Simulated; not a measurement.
# Sn (Im-3m): relaxations under a series of pressures

How does Sn (Im-3m) give way under pressure? Aim: relaxations under a series of pressures, for Sn (Im-3m), run from a script.

Computed with an electronic-structure code through its Python package. Level of theory: DFT LDA, plane waves, PAW.

### Step 1. The system

Symmetry: Im-3m, No. 229, cubic system. Conventional cell: a = 3.789 Å, b = 3.789 Å, c = 3.789 Å, α = 90.00°, β = 90.00°, γ = 90.00°. Sn (site symmetry m-3m) is surrounded by 8 Sn at 3.28 Å.

No structure file is read: the coordinates are typed or built in the script.

### Step 2. The code

Contents of compress_sn.py:

```python
# -*- coding: utf-8 -*-
"""Cell of Sn under pressure."""

import dft as az
from ase import Atoms
import numpy as np

def edges_and_angles(cell):
    cell = np.asarray(cell)
    a, b, c = np.linalg.norm(cell, axis=1)
    cosines = cell[1] @ cell[2] / (b * c), cell[0] @ cell[2] / (a * c), cell[0] @ cell[1] / (a * b)
    return (a, b, c, *np.degrees(np.arccos(cosines)))


def main():
    atoms = Atoms(
        ["Sn"],
        scaled_positions=[
            [0.0, 0.0, 0.0],
        ],
        cell=[
            [-1.89465, 1.89465, 1.89465],
            [1.89465, -1.89465, 1.89465],
            [1.89465, 1.89465, -1.89465],
        ],
        pbc=True,
    )
    cell = az.Crystal.from_ase(atoms)

    base = cell.calculation().functional("LDA").occupations("fermi_dirac", width=0.1).kpoints(length=32).basis(550)

    # H = F + PV, with 1 GPa A^3 = 1/160.21766 eV
    rows = []
    for pressure in [0, 5, 10, 20]:
        outcome = base.relax(cell=True, pressure=pressure, force_tolerance=0.005).run(threads=1)
        cell = outcome.lattice.cell_ang
        n_atoms = len(outcome.lattice.sites)
        volume = abs(np.linalg.det(cell)) / n_atoms
        enthalpy = outcome.report["free_energy_ev"] / n_atoms + pressure * volume / 160.21766
        rows.append((pressure, volume, enthalpy, *edges_and_angles(cell)))
        print(f"{pressure} GPa done: {volume:.4f} A^3/atom")

    print(" P (GPa)  V (A^3/atom)  H (eV/atom)     a       b       c")
    for row in rows:
        print("{:8.1f} {:12.4f} {:14.5f} {:7.4f} {:7.4f} {:7.4f}".format(*row[:6]))
    p, v = np.array([row[0] for row in rows], float), np.array([row[1] for row in rows])
    print("mean bulk modulus between rows (GPa):", np.round(-np.diff(p) / np.diff(np.log(v)), 1))


if __name__ == "__main__":
    main()
```

### Step 3. What the engine is handed

The package turns the script's settings into the engine's input (first run):

```yaml
crystal:
  lattice:
    - [-1.89465, 1.89465, 1.89465]
    - [1.89465, -1.89465, 1.89465]
    - [1.89465, 1.89465, -1.89465]
  atoms:
    - { symbol: Sn, position: [0.0, 0.0, 0.0] }
basis:
  ecutwfc: 550.0
kpoints:
  mp_grid:
    grid: [12, 12, 12]
hamiltonian:
  xc: lda
scf:
  occupations:
    method: fermi_dirac
    width: 0.1
relax:
  f_tol: 0.005
  cell:
    p_target: 0.0
```

### Step 4. Launch

Command:

```
$ python compress_sn.py
```

Log:

```text
0 GPa done: 25.3931 A^3/atom
5 GPa done: 23.6483 A^3/atom
10 GPa done: 22.4312 A^3/atom
20 GPa done: 20.7344 A^3/atom
 P (GPa)  V (A^3/atom)  H (eV/atom)     a       b       c
     0.0      25.3931    -5879.49967  3.2071  3.2071  3.2071
     5.0      23.6483    -5878.73635  3.1319  3.1319  3.1319
    10.0      22.4312    -5878.01835  3.0772  3.0772  3.0772
    20.0      20.7344    -5876.67500  2.9976  2.9976  2.9976
mean bulk modulus between rows (GPa): [ 70.2  94.6 127.1]
```

Wall time 38 s (1 thread of Arm Neoverse V1, shared host); peak memory 0.39 GiB.

### Step 5. Run by run

One row for each of the 4 runs:

| run | pressure asked (GPa) | energy from run 1 (meV/atom) | final volume (Å³/atom) | pressure (GPa) | SCF cycles in all | CPU time (s) |
| --- | --- | --- | --- | --- | --- | --- |
| 1 | 0 | 0.00 | 25.39 | 0.00 | 22 | 8.4 |
| 2 | 5 | 25.31 | 23.65 | 4.99 | 24 | 8.2 |
| 3 | 10 | 81.28 | 22.43 | 9.99 | 29 | 10 |
| 4 | 20 | 236.38 | 20.73 | 19.98 | 29 | 9.9 |

Energies are free energies F = E - TS of the smeared occupations. 

### Step 6. How the relaxation of run 1 went

Relaxation path:

| step | energy from step 1 (eV/cell) | largest force component (eV/Å) | pressure (GPa) | volume (Å³) |
| --- | --- | --- | --- | --- |
| 1 | 0.0000 | 0.0000 | -3.45 | 27.20 |
| 2 | -0.0207 | 0.0000 | 0.40 | 25.23 |
| 3 | -0.0209 | 0.0000 | -0.05 | 25.42 |
| 4 | -0.0209 | 0.0000 | 0.00 | 25.39 |
| 5 | -0.0208 | 0.0000 | 0.00 | 25.39 |

Step 1 is the start. Step 5 repeats the geometry before it on a plane-wave basis chosen anew for that cell, so its energy need not be comparable with the rows above.

Lengths and angles in the start's conventional setting:

«Before» is this run's own start.

|  | before | after | change |
| --- | --- | --- | --- |
| a (Å) | 3.789 | 3.703 | -2.3 % |
| b (Å) | 3.789 | 3.703 | -2.3 % |
| c (Å) | 3.789 | 3.703 | -2.3 % |
| volume (Å³/atom) | 27.20 | 25.39 | -6.7 % |
| shortest distance (Å) | 3.282 | 3.207 | -2.3 % |
| space group (0.01 Å) | Im-3m | Im-3m | same |

The run keeps the 48 symmetry operations of the start, so it could not have lowered the symmetry.

### Step 7. Path of the relaxation of run 4

Relaxation path:

| step | energy from step 1 (eV/cell) | largest force component (eV/Å) | pressure (GPa) | volume (Å³) |
| --- | --- | --- | --- | --- |
| 1 | 0.0000 | 0.0000 | -3.45 | 27.20 |
| 2 | 0.0121 | 0.0000 | 5.83 | 23.42 |
| 3 | 0.3200 | 0.0000 | 25.79 | 20.00 |
| 4 | 0.1973 | 0.0000 | 18.95 | 20.88 |
| 5 | 0.2153 | 0.0000 | 19.99 | 20.73 |
| 6 | 0.2156 | 0.0000 | 19.98 | 20.73 |

Step 1 is the start. Step 6 repeats the geometry before it on a plane-wave basis chosen anew for that cell, so its energy need not be comparable with the rows above.

Lengths and angles in the start's conventional setting:

«Before» is this run's own start.

|  | before | after | change |
| --- | --- | --- | --- |
| a (Å) | 3.789 | 3.461 | -8.7 % |
| b (Å) | 3.789 | 3.461 | -8.7 % |
| c (Å) | 3.789 | 3.461 | -8.7 % |
| volume (Å³/atom) | 27.20 | 20.73 | -23.8 % |
| shortest distance (Å) | 3.282 | 2.998 | -8.7 % |
| space group (0.01 Å) | Im-3m | Im-3m | same |

Forces and stress were held to the start's 48 operations: a distortion of lower symmetry was not tested.

Under a set pressure the enthalpy E + pV is minimised, so E itself may rise.

### Step 8. Results

```
                                   quantity              value
bulk modulus between neighbouring pressures  70.2 to 127.1 GPa
                              runs compared                  4
                            range of energy    236.38 meV/atom
```

In words: The crystal stiffens as it is compressed. The volume falls from 25.39 Å³ an atom at 0 GPa to 20.73 at 20 GPa, by 18.3 %. Between 0 and 5 GPa, -V dP/dV is about 70 GPa, a mean over that step. In run 1, the volume shrank by 6.7 % over 3 moves, and the space group stayed Im-3m. In run 4, over 4 moves the cell shrank by 23.8 % in volume under the 20 GPa asked, and the space group stayed Im-3m. What to keep in mind:
- At a fixed pressure a relaxation lowers the enthalpy F + PV, while F alone can rise.
- This isn't the structure that Sn takes at ambient conditions.
- Symmetry holds the cell in this phase, so another phase that may be stable under pressure is not reached. 
